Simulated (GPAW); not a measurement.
InAu3:

```
Au In
1.0
     3.16059    0.00000    0.00000
    -1.58029    2.73715    0.00000
     0.00000    0.00000    9.05757
Au In
3 1
Direct
  0.33333 0.66667 0.75160
  0.33333 0.66667 0.24840
  0.66667 0.33333 0.50000
  0.66667 0.33333 0.00000
```

The cell comes from a database or a generator and needn't be the stable form of this composition.

```yaml
Program: GPAW 26.7.0
Task: relaxation of cell and atoms
Functional: PBEsol
Dispersion: D3(BJ)
Potentials_or_basis: PAW data sets generated in the run's folder for this functional
Cutoff: 600 eV
Basis: pw
k_mesh: 6 × 6 × 2
Occupations: fermi-dirac, width 0.05 eV
Spin: no spin polarisation
```

At the start: pressure -10.8 GPa; volume 19.59 Å³/atom.

Where does the relaxation end?

Over 15 steps the energy falls by 66.3 meV/atom and the volume is 17.80 Å³/atom (-9.1 %); space group P-6m2 (No. 187, to 0.05 Å).

The path:
```tsv
step	energy change (eV)	largest force (eV/Å)	pressure (GPa)	volume (Å³)
1	0.0000	0.0106	-10.80	78.36
2	-0.0703	0.0026	-9.53	77.26
3	-0.2493	0.1066	2.69	70.28
4	-0.2594	0.0699	-0.44	71.66
5	-0.2598	0.0639	-0.06	71.48
6	-0.2601	0.0496	0.08	71.41
7	-0.2607	0.0096	0.18	71.34
8	-0.2610	0.0150	0.10	71.36
9	-0.2611	0.0257	-0.02	71.41
10	-0.2613	0.0306	-0.12	71.45
11	-0.2617	0.0364	-0.29	71.49
12	-0.2628	0.0401	-0.47	71.52
13	-0.2642	0.0330	-0.51	71.45
14	-0.2651	0.0134	-0.30	71.32
15	-0.2651	0.0029	-0.02	71.20
```

Final structure:
```cif
data_structure
_symmetry_space_group_name_H-M 'P 1'
_symmetry_Int_Tables_number 1
_cell_length_a 3.0450
_cell_length_b 3.0450
_cell_length_c 8.8674
_cell_angle_alpha 90.000
_cell_angle_beta 90.000
_cell_angle_gamma 120.000
_cell_volume 71.20
loop_
_atom_site_label
_atom_site_type_symbol
_atom_site_fract_x
_atom_site_fract_y
_atom_site_fract_z
_atom_site_occupancy
Au1 Au 0.33333 0.66667 0.75206 1
Au2 Au 0.33333 0.66667 0.24794 1
Au3 Au 0.66667 0.33333 0.50000 1
In1 In 0.66667 0.33333 0.00000 1
```

Caveat: the k mesh is coarse (spacing up to 0.38 Å⁻¹), so the values aren't converged; with this Au data set, volumes or pressures lay over 1.5 % or 2 GPa off other programs in two to four cells of ten; the real-space grid changes only in steps as the cell moves; pairwise dispersion overbinds metals, which lowers pressure and volume.

Timing: the PBEsol+D3(BJ) cell relaxation behind this (4 atoms in its input) needed 7.5 min on one thread of Arm Neoverse V1. The host was shared with other jobs.
